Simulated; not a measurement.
# FH₄InSi: one molecule under many settings

How do the results and run time of FH₄InSi respond when the settings are drawn wide?

Program: an electronic-structure code, Gaussian basis. Level of theory: the settings change from run to run. These are calculated values, not measurements.

## Step 1: The molecule

An earlier PBE0-D4 in a triple-zeta def2 set relaxation fixed the geometry. In takes a core potential in def2 sets; no spin-orbit term is included.

SMILES `F[SiH2][InH2]`, 7 atoms, charge 0, spin multiplicity 1.

Atoms are counted from 1 here; the program's logs count them from 0.

Bond lengths: F1–Si2 1.612 Å, Si2–In3 2.582 Å, Si2–H4 1.490 Å, Si2–H5 1.490 Å, In3–H6 1.725 Å, In3–H7 1.729 Å. Angles: F1–Si2–In3 111.5°, F1–Si2–H4 106.9°, F1–Si2–H5 106.9°, In3–Si2–H4 112.0°, In3–Si2–H5 112.0°, H4–Si2–H5 107.2°, Si2–In3–H6 122.4°, Si2–In3–H7 119.0°, H6–In3–H7 118.6°.

## Step 2: PBE/def2-SVP

Options: atoms shaken by 0.03 Å, D4 dispersion.

in.yaml

```yaml
crystal:
  periodic: [false, false, false]
  atoms:
    - {symbol: F, position_ang: [-2.217201, 0.165673, -0.232706]}
    - {symbol: Si, position_ang: [-0.792300, -0.242435, -0.742216]}
    - {symbol: In, position_ang: [1.024660, 0.363824, 0.997591]}
    - {symbol: H, position_ang: [-0.848163, -1.709785, -1.016367]}
    - {symbol: H, position_ang: [-0.551898, 0.423478, -2.098830]}
    - {symbol: H, position_ang: [0.632885, 1.103945, 2.439663]}
    - {symbol: H, position_ang: [2.644840, -0.061579, 0.633058]}
basis:
  gaussian: {orbitals: def2-SVP}
hamiltonian: {xc: {name: PBE}, dispersion: d4}
output: {forces: true}
```

Run with:

```console
dft run in.yaml --threads 2 --pin off --events-out ev --progress --plain --max-ram 4352MiB
```

Output:

```text
Functional definition: PBE
  name "PBE"
  cite "Perdew, Burke & Ernzerhof, Phys. Rev. Lett. 77, 3865 (1996) doi:10.1103/PhysRevLett.77.3865"
  parent pbe
  parameter kappa = 0.804
  parameter beta = 0.06672455060314922
  exchange = pbe_x(kappa = kappa, mu = beta*pi^2/3)
  correlation = pbe_c(beta = beta)
892 factors; their error is unknown
mean field evaluation 1: about -15819.7777 eV, gradient 3.4e1 eV
mean field evaluation 2: about -15816.1091 eV, gradient 6.1e1 eV
mean field evaluation 4: about -15822.1559 eV, gradient 2.0e0 eV
mean field evaluation 8: about -15822.1234 eV, gradient 3.1e-2 eV
mean field -15822.12343931 eV, -581.4523117741 hartree, gradient 3.9e-5 eV, S^2 0.000000; 0 other end points of the search recorded, 0 dependent functions left out
the calculation of the forces begins
reference -15822.12348795 eV, -581.4523135616 hartree; 24, 24 occupied and 54, 54 virtual orbitals, 892 factors
Total energy: -15822.24341846 eV, -581.4567209265 hartree
Atom 0 at    -2.217201     0.165673    -0.232706 Å, force    -2.873870     0.908801     1.004708 eV/Å
Atom 1 at    -0.792300    -0.242435    -0.742216 Å, force     2.682710    -0.511071    -1.269505 eV/Å
Atom 2 at     1.024660     0.363824     0.997591 Å, force    -0.092531    -0.366682    -0.733910 eV/Å
Atom 3 at    -0.848163    -1.709785    -1.016367 Å, force     0.090304    -0.328313    -0.060153 eV/Å
Atom 4 at    -0.551898     0.423478    -2.098830 Å, force    -0.029106    -0.082707     0.252482 eV/Å
Atom 5 at     0.632885     1.103945     2.439663 Å, force    -0.201343     0.456543     0.864272 eV/Å
Atom 6 at     2.644840    -0.061579     0.633058 Å, force     0.423837    -0.076571    -0.057895 eV/Å
Dipole moment:     0.211433    -0.005165     0.026351 e Å
```

It took 0.85 s on 2 threads of Arm Neoverse V2, shared host.

Largest force 3.177 eV/Å, dipole 1.02 D.

## Step 3: wB97X/def2-SVP

This run has charge +1, multiplicity 2.

in.yaml

```yaml
crystal:
  periodic: [false, false, false]
  atoms:
    - {symbol: F, position_ang: [-2.243288, 0.172526, -0.252899]}
    - {symbol: Si, position_ang: [-0.775100, -0.258578, -0.758450]}
    - {symbol: In, position_ang: [1.036482, 0.331036, 0.983935]}
    - {symbol: H, position_ang: [-0.824882, -1.721528, -1.038463]}
    - {symbol: H, position_ang: [-0.543601, 0.432224, -2.058502]}
    - {symbol: H, position_ang: [0.662639, 1.095257, 2.484755]}
    - {symbol: H, position_ang: [2.687740, -0.050946, 0.639613]}
basis:
  gaussian: {orbitals: def2-SVP}
total_charge: 1
magnetization: {spin_polarized: true, initial_magnetization: 1}
hamiltonian: {xc: {name: wB97X}}
output: {forces: true}
```

Launched as before.

Output, cut to the lines that bear on the results:

```text
Functional definition: wB97X
  name "wB97X"
  cite "Chai & Head-Gordon, J. Chem. Phys. 128, 084106 (2008) doi:10.1063/1.2834918"
  cite "Becke, J. Chem. Phys. 107, 8554 (1997) doi:10.1063/1.475007"
[...]
  # The coefficients of nought are those of the uniform gas.
[...]
      + exact_x_lr(omega)
[...]
      + integral(e_c_pw_opposite_spin*poly(b97_u_opposite, 1, cos1, cos2, cos3, cos4))
837 factors; integrals over basis functions are off by at most 1.1e-3 eV
259 factors; integrals over basis functions are off by at most 7.4e-6 eV
[...]
mean field -15819.98830000 eV, -581.3738468517 hartree, gradient 2.8e-5 eV, S^2 0.757313; 2 other end points of the search recorded, 0 dependent functions left out
[...]
reference -15819.98826294 eV, -581.3738454900 hartree; 24, 23 occupied and 54, 55 virtual orbitals, 837 factors
Total energy: -15819.98826294 eV, -581.3738454900 hartree
Atom 0 at    -2.243288     0.172526    -0.252899 Å, force     0.612128     0.129318     0.441314 eV/Å
Atom 1 at    -0.775100    -0.258578    -0.758450 Å, force    -2.548435    -0.815618    -2.419907 eV/Å
Atom 2 at     1.036482     0.331036     0.983935 Å, force     1.886937     0.612813     1.810487 eV/Å
Atom 3 at    -0.824882    -1.721528    -1.038463 Å, force     0.477422    -0.100695     0.668515 eV/Å
Atom 4 at    -0.543601     0.432224    -2.058502 Å, force     0.552378     0.472018     0.396439 eV/Å
Atom 5 at     0.662639     1.095257     2.484755 Å, force    -0.660485    -0.047282    -0.282096 eV/Å
Atom 6 at     2.687740    -0.050946     0.639613 Å, force    -0.319946    -0.250553    -0.614753 eV/Å
Dipole moment:     0.258388    -0.176675    -0.301400 e Å
```

It took 9 s on 2 threads of Arm Neoverse V2, shared host; peak memory 0.32 GiB.

Largest force 3.608 eV/Å, ⟨S²⟩ 0.757.

## Step 4: B3LYP5/STO-3G

Options: charge +1, multiplicity 2, a point charge of 0.50 e beside it.

in.yaml: that of step 3 with these lines changed.

```diff
@@ -11,6 +11,5 @@
 basis:
-  gaussian: {orbitals: def2-SVP}
+  gaussian: {orbitals: STO-3G, point_charges: [{charge: 0.50, position_ang: [5.447, 0.766, -0.968]}]}
 total_charge: 1
 magnetization: {spin_polarized: true, initial_magnetization: 1}
-hamiltonian: {xc: {name: wB97X}}
-output: {forces: true}
+hamiltonian: {xc: {name: B3LYP5}}
```

Launched as before.

Output, cut to the lines that bear on the results:

```text
Functional definition: B3LYP5
  name "B3LYP5"
  cite "Stephens, Devlin, Chabalowski & Frisch, J. Phys. Chem. 98, 11623 (1994) doi:10.1021/j100096a001"
  cite "Becke, Phys. Rev. A 38, 3098 (1988) doi:10.1103/PhysRevA.38.3098"
  cite "Lee, Yang & Parr, Phys. Rev. B 37, 785 (1988) doi:10.1103/PhysRevB.37.785"
  cite "Vosko, Wilk & Nusair, Can. J. Phys. 58, 1200 (1980) doi:10.1139/p80-159"
[...]
584 factors; integrals over basis functions are off by at most 6.0e-5 eV
[...]
mean field -165205.65651986 eV, -6071.1958966888 hartree, gradient 2.5e-5 eV, S^2 0.752549; 2 other end points of the search recorded, 0 dependent functions left out
reference -165205.65669396 eV, -6071.1959030869 hartree; 38, 37 occupied and 7, 8 virtual orbitals, 584 factors
Total energy: -165205.65669396 eV, -6071.1959030869 hartree
```

It took 1.4 s on 2 threads of Arm Neoverse V2, shared host.

⟨S²⟩ 0.753.

## Step 5: rPW86-PBE/def2-SVPD

Options: finite nuclei, D3(BJ) with three-body dispersion.

in.yaml: that of step 4 with these lines changed.

```diff
@@ -11,5 +11,3 @@
 basis:
-  gaussian: {orbitals: STO-3G, point_charges: [{charge: 0.50, position_ang: [5.447, 0.766, -0.968]}]}
-total_charge: 1
-magnetization: {spin_polarized: true, initial_magnetization: 1}
-hamiltonian: {xc: {name: B3LYP5}}
+  gaussian: {orbitals: def2-SVPD, nuclear_model: gaussian}
+hamiltonian: {xc: {name: rPW86-PBE}, dispersion: d3bjatm}
```

The command is unchanged.

Output:

```text
Functional definition: rPW86-PBE
  name "rPW86-PBE"
  cite "Murray, Lee & Langreth, J. Chem. Theory Comput. 5, 2754 (2009) doi:10.1021/ct900365q"
  cite "Perdew, Burke & Ernzerhof, Phys. Rev. Lett. 77, 3865 (1996) doi:10.1103/PhysRevLett.77.3865"
  parent pbe
  exchange = rpw86_x
  correlation = pbe_c
1022 factors; their error is unknown
mean field evaluation 1: about -15844.7655 eV, gradient 3.9e1 eV
mean field evaluation 2: about -15835.8384 eV, gradient 8.7e1 eV
mean field evaluation 4: about -15847.8391 eV, gradient 3.0e0 eV
mean field evaluation 8: about -15847.8640 eV, gradient 3.0e-2 eV
mean field evaluation 16: about -15847.8423 eV, gradient 7.3e-5 eV
mean field -15847.84225075 eV, -582.3974606618 hartree, gradient 7.3e-5 eV, S^2 0.000000; 0 other end points of the search recorded, 0 dependent functions left out
reference -15847.84238702 eV, -582.3974656695 hartree; 24, 24 occupied and 87, 87 virtual orbitals, 1022 factors
Total energy: -15847.95703244 eV, -582.4016788109 hartree
```

It took 3.6 s on 2 threads of Arm Neoverse V2, shared host.

## Step 6: SPW92/x2c-TZVPPall

Options: charge +1, multiplicity 2, finite nuclei, a point charge of -1.00 e beside it.

in.yaml: that of step 5 with these lines changed.

```diff
@@ -11,3 +11,6 @@
 basis:
-  gaussian: {orbitals: def2-SVPD, nuclear_model: gaussian}
-hamiltonian: {xc: {name: rPW86-PBE}, dispersion: d3bjatm}
+  gaussian: {orbitals: x2c-TZVPPall, nuclear_model: gaussian, point_charges: [{charge: -1.00, position_ang: [5.898, 0.036, 0.960]}]}
+total_charge: 1
+magnetization: {spin_polarized: true, initial_magnetization: 1}
+hamiltonian: {xc: {name: SPW92}}
+output: {forces: true}
```

Launched as before.

Output, cut to the lines that bear on the results:

```text
Functional definition: SPW92
  name "SPW92"
  cite "Dirac, Proc. Camb. Phil. Soc. 26, 376 (1930) doi:10.1017/S0305004100016108"
  cite "Slater, Phys. Rev. 81, 385 (1951) doi:10.1103/PhysRev.81.385"
  cite "Perdew & Wang, Phys. Rev. B 45, 13244 (1992) doi:10.1103/PhysRevB.45.13244"
[...]
1247 factors; their error is unknown
[...]
mean field -170493.54312020 eV, -6265.5221449930 hartree, gradient 3.7e-5 eV, S^2 0.753851; 4 other end points of the search recorded, 0 dependent functions left out
[...]
reference -170493.54316588 eV, -6265.5221466718 hartree; 38, 37 occupied and 151, 152 virtual orbitals, 1247 factors
Total energy: -170493.54316588 eV, -6265.5221466718 hartree
Relativity: scalar
Atom 0 at    -2.243288     0.172526    -0.252899 Å, force     1.067793    -0.084833     0.120389 eV/Å
Atom 1 at    -0.775100    -0.258578    -0.758450 Å, force    -1.720798    -0.375231    -1.274584 eV/Å
Atom 2 at     1.036482     0.331036     0.983935 Å, force     0.703766     0.672957     1.534689 eV/Å
Atom 3 at    -0.824882    -1.721528    -1.038463 Å, force     0.236022    -0.211076     0.466176 eV/Å
Atom 4 at    -0.543601     0.432224    -2.058502 Å, force     0.322807     0.435070     0.159516 eV/Å
Atom 5 at     0.662639     1.095257     2.484755 Å, force    -0.372890    -0.077401    -0.260570 eV/Å
Atom 6 at     2.687740    -0.050946     0.639613 Å, force     0.451584    -0.372070    -0.701666 eV/Å
Dipole moment:     0.759686    -0.188024    -0.216473 e Å
```

Run time: 4.4 s. Hardware: 2 threads of Arm Neoverse V2, shared host; peak memory 0.29 GiB.

Largest force 2.174 eV/Å, ⟨S²⟩ 0.754.

## Step 7: PBEsol/def2-TZVPD

This run has coordinates scaled by 0.96.

in.yaml

```yaml
crystal:
  periodic: [false, false, false]
  atoms:
    - {symbol: F, position_ang: [-2.153556, 0.165625, -0.242783]}
    - {symbol: Si, position_ang: [-0.744096, -0.248235, -0.728112]}
    - {symbol: In, position_ang: [0.995023, 0.317794, 0.944578]}
    - {symbol: H, position_ang: [-0.791887, -1.652667, -0.996924]}
    - {symbol: H, position_ang: [-0.521857, 0.414935, -1.976161]}
    - {symbol: H, position_ang: [0.636134, 1.051446, 2.385365]}
    - {symbol: H, position_ang: [2.580230, -0.048908, 0.614029]}
basis:
  gaussian: {orbitals: def2-TZVPD}
hamiltonian: {xc: {name: PBEsol}}
output: {forces: true}
```

The command is unchanged.

Output, cut to the lines that bear on the results:

```text
Functional definition: PBEsol
  name "PBEsol"
  cite "Perdew et al., Phys. Rev. Lett. 100, 136406 (2008) doi:10.1103/PhysRevLett.100.136406"
  cite "Perdew, Burke & Ernzerhof, Phys. Rev. Lett. 77, 3865 (1996) doi:10.1103/PhysRevLett.77.3865"
  parent pbesol
[...]
1107 factors; their error is unknown
[...]
mean field -15799.56294918 eV, -580.6232290539 hartree, gradient 1.8e-5 eV, S^2 0.000000; 0 other end points of the search recorded, 0 dependent functions left out
[...]
reference -15799.56301680 eV, -580.6232315390 hartree; 24, 24 occupied and 151, 151 virtual orbitals, 1107 factors
Total energy: -15799.56301680 eV, -580.6232315390 hartree
Atom 0 at    -2.153556     0.165625    -0.242783 Å, force    -2.683392     0.780348     0.907773 eV/Å
Atom 1 at    -0.744096    -0.248235    -0.728112 Å, force     1.780639    -0.175203     0.124741 eV/Å
Atom 2 at     0.995023     0.317794     0.944578 Å, force    -0.141488    -0.066090    -0.178482 eV/Å
Atom 3 at    -0.791887    -1.652667    -0.996924 Å, force     0.011201    -1.419496    -0.282755 eV/Å
Atom 4 at    -0.521857     0.414935    -1.976161 Å, force     0.281620     0.650002    -1.264153 eV/Å
Atom 5 at     0.636134     1.051446     2.385365 Å, force    -0.189648     0.433131     0.857440 eV/Å
Atom 6 at     2.580230    -0.048908     0.614029 Å, force     0.941066    -0.202692    -0.164563 eV/Å
Dipole moment:     0.174050    -0.037498    -0.030987 e Å
```

Wall time 2.7 s (2 threads of Arm Neoverse V2, shared host).

Largest force 2.938 eV/Å, dipole 0.87 D.

## Step 8: wB97X/def2-TZVPD

in.yaml

```yaml
crystal:
  periodic: [false, false, false]
  atoms:
    - {symbol: F, position_ang: [-2.243288, 0.172526, -0.252899]}
    - {symbol: Si, position_ang: [-0.775100, -0.258578, -0.758450]}
    - {symbol: In, position_ang: [1.036482, 0.331036, 0.983935]}
    - {symbol: H, position_ang: [-0.824882, -1.721528, -1.038463]}
    - {symbol: H, position_ang: [-0.543601, 0.432224, -2.058502]}
    - {symbol: H, position_ang: [0.662639, 1.095257, 2.484755]}
    - {symbol: H, position_ang: [2.687740, -0.050946, 0.639613]}
basis:
  gaussian: {orbitals: def2-TZVPD}
hamiltonian: {xc: {name: wB97X}}
output: {forces: true}
```

Launched as before.

Output, cut to the lines that bear on the results:

```text
Functional definition: wB97X
  name "wB97X"
  cite "Chai & Head-Gordon, J. Chem. Phys. 128, 084106 (2008) doi:10.1063/1.2834918"
  cite "Becke, J. Chem. Phys. 107, 8554 (1997) doi:10.1063/1.475007"
[...]
  # The coefficients of nought are those of the uniform gas.
[...]
      + exact_x_lr(omega)
[...]
      + integral(e_c_pw_opposite_spin*poly(b97_u_opposite, 1, cos1, cos2, cos3, cos4))
1163 factors; their error is unknown
397 factors; integrals over basis functions are off by at most 1.5e-5 eV
[...]
mean field -15836.30985186 eV, -581.9736528197 hartree, gradient 3.6e-5 eV, S^2 0.000000; 0 other end points of the search recorded, 0 dependent functions left out
[...]
reference -15836.30979619 eV, -581.9736507737 hartree; 24, 24 occupied and 151, 151 virtual orbitals, 1163 factors
Total energy: -15836.30979619 eV, -581.9736507737 hartree
Atom 0 at    -2.243288     0.172526    -0.252899 Å, force    -0.111795     0.035338     0.043592 eV/Å
Atom 1 at    -0.775100    -0.258578    -0.758450 Å, force     0.155833    -0.081703    -0.127190 eV/Å
Atom 2 at     1.036482     0.331036     0.983935 Å, force     0.006789     0.008552     0.019226 eV/Å
Atom 3 at    -0.824882    -1.721528    -1.038463 Å, force    -0.001761     0.091254     0.017470 eV/Å
Atom 4 at    -0.543601     0.432224    -2.058502 Å, force    -0.019262    -0.041602     0.079253 eV/Å
Atom 5 at     0.662639     1.095257     2.484755 Å, force     0.010606    -0.021040    -0.040723 eV/Å
Atom 6 at     2.687740    -0.050946     0.639613 Å, force    -0.040410     0.009201     0.008373 eV/Å
Dipole moment:     0.249955    -0.051140    -0.038793 e Å
```

Run time: 10 s. Hardware: 2 threads of Arm Neoverse V2, shared host; peak memory 0.53 GiB.

Largest force 0.217 eV/Å, dipole 1.24 D.

## Step 9: wB97/STO-3G

Set apart from the defaults: charge -1, multiplicity 2, high accuracy, the search for lower states set to light.

in.yaml: that of step 8 with these lines changed.

```diff
@@ -11,4 +11,7 @@
 basis:
-  gaussian: {orbitals: def2-TZVPD}
-hamiltonian: {xc: {name: wB97X}}
-output: {forces: true}
+  gaussian: {orbitals: STO-3G}
+total_charge: -1
+magnetization: {spin_polarized: true, initial_magnetization: 1}
+hamiltonian: {xc: {name: wB97}}
+accuracy: high
+scf: {lower_state_search: light}
```

The command is unchanged.

Output, cut to the lines that bear on the results:

```text
Functional definition: wB97
  name "wB97"
  cite "Chai & Head-Gordon, J. Chem. Phys. 128, 084106 (2008) doi:10.1063/1.2834918"
  cite "Becke, J. Chem. Phys. 107, 8554 (1997) doi:10.1063/1.475007"
[...]
  # The coefficients of nought are those of the uniform gas.
[...]
      + integral(e_c_pw_opposite_spin*poly(b97_u_opposite, 1, cos1, cos2, cos3, cos4))
854 factors; integrals over basis functions are off by at most 3.4e-8 eV
268 factors; integrals over basis functions are off by at most 1.1e-9 eV
[...]
mean field -165226.52966712 eV, -6071.9629707026 hartree, gradient 1.6e-8 eV, S^2 0.756621; 0 other end points of the search recorded, 0 dependent functions left out
reference -165226.52966656 eV, -6071.9629706819 hartree; 39, 38 occupied and 6, 7 virtual orbitals, 854 factors
Total energy: -165226.52966656 eV, -6071.9629706819 hartree
```

It took 12 s on 2 threads of Arm Neoverse V2, shared host; peak memory 0.63 GiB.

⟨S²⟩ 0.757.

## Step 10: SVWN5/def2-TZVPD

in.yaml: that of step 9 with these lines changed.

```diff
@@ -11,7 +11,4 @@
 basis:
-  gaussian: {orbitals: STO-3G}
-total_charge: -1
-magnetization: {spin_polarized: true, initial_magnetization: 1}
-hamiltonian: {xc: {name: wB97}}
-accuracy: high
-scf: {lower_state_search: light}
+  gaussian: {orbitals: def2-TZVPD}
+hamiltonian: {xc: {name: SVWN5}}
+output: {forces: true}
```

Launched as before.

Output, cut to the lines that bear on the results:

```text
Functional definition: SVWN5
  name "SVWN5"
  cite "Dirac, Proc. Camb. Phil. Soc. 26, 376 (1930) doi:10.1017/S0305004100016108"
  cite "Slater, Phys. Rev. 81, 385 (1951) doi:10.1103/PhysRev.81.385"
  cite "Vosko, Wilk & Nusair, Can. J. Phys. 58, 1200 (1980) doi:10.1139/p80-159"
[...]
1107 factors; their error is unknown
[...]
mean field -15777.77479778 eV, -579.8225292584 hartree, gradient 2.3e-5 eV, S^2 0.000000; 0 other end points of the search recorded, 0 dependent functions left out
[...]
reference -15777.77486184 eV, -579.8225316129 hartree; 24, 24 occupied and 151, 151 virtual orbitals, 1107 factors
Total energy: -15777.77486184 eV, -579.8225316129 hartree
Atom 0 at    -2.243288     0.172526    -0.252899 Å, force     0.007902    -0.005216    -0.009056 eV/Å
Atom 1 at    -0.775100    -0.258578    -0.758450 Å, force     0.166294     0.142902     0.349964 eV/Å
Atom 2 at     1.036482     0.331036     0.983935 Å, force    -0.151195    -0.049688    -0.147263 eV/Å
Atom 3 at    -0.824882    -1.721528    -1.038463 Å, force    -0.008671    -0.164715    -0.016487 eV/Å
Atom 4 at    -0.543601     0.432224    -2.058502 Å, force     0.024664     0.090391    -0.138361 eV/Å
Atom 5 at     0.662639     1.095257     2.484755 Å, force     0.007434    -0.022215    -0.044026 eV/Å
Atom 6 at     2.687740    -0.050946     0.639613 Å, force    -0.046428     0.008542     0.005229 eV/Å
Dipole moment:     0.245848    -0.049370    -0.036275 e Å
```

It took 1.6 s on 2 threads of Arm Neoverse V2, shared host.

Largest force 0.413 eV/Å, dipole 1.22 D.

## Step 11: All runs side by side

```
              level  charge  multiplicity               geometry  functions  energy (eV)    time
       PBE/def2-SVP       0             1                 shaken         78   -15822.243  0.85 s
     wB97X/def2-SVP       1             2                relaxed         78   -15819.988     9 s
      B3LYP5/STO-3G       1             2  relaxed, point charge         45  -165205.657   1.4 s
rPW86-PBE/def2-SVPD       0             1                relaxed        111   -15847.957   3.6 s
 SPW92/x2c-TZVPPall       1             2  relaxed, point charge        189  -170493.543   4.4 s
  PBEsol/def2-TZVPD       0             1                 scaled        175   -15799.563   2.7 s
   wB97X/def2-TZVPD       0             1                relaxed        175   -15836.310    10 s
        wB97/STO-3G      -1             2                relaxed         45  -165226.530    12 s
   SVWN5/def2-TZVPD       0             1                relaxed        175   -15777.775   1.6 s
```

## Step 12: What came out

| quantity | value |
| --- | --- |
| runs | 9 |
| quickest | PBE/def2-SVP, 0.85 s |
| slowest | wB97/STO-3G, 12 s |
| spread of total energies, same state and geometry | 70.2 eV |
| dipole, same state and geometry | 1.22 to 1.24 D |

What this shows: Run time spans a factor of 14, from PBE/def2-SVP to wB97/STO-3G. The jobs differ in tasks and options as well as level. The totals spread over 70 eV; they can't be compared across methods or bases. At the PBE0-D4/def2-TZVP geometry and in the same state, runs without warnings or point charges leave forces up to 0.41 eV/Å (SVWN5/def2-TZVPD), against 3.2 eV/Å where the atoms were moved.
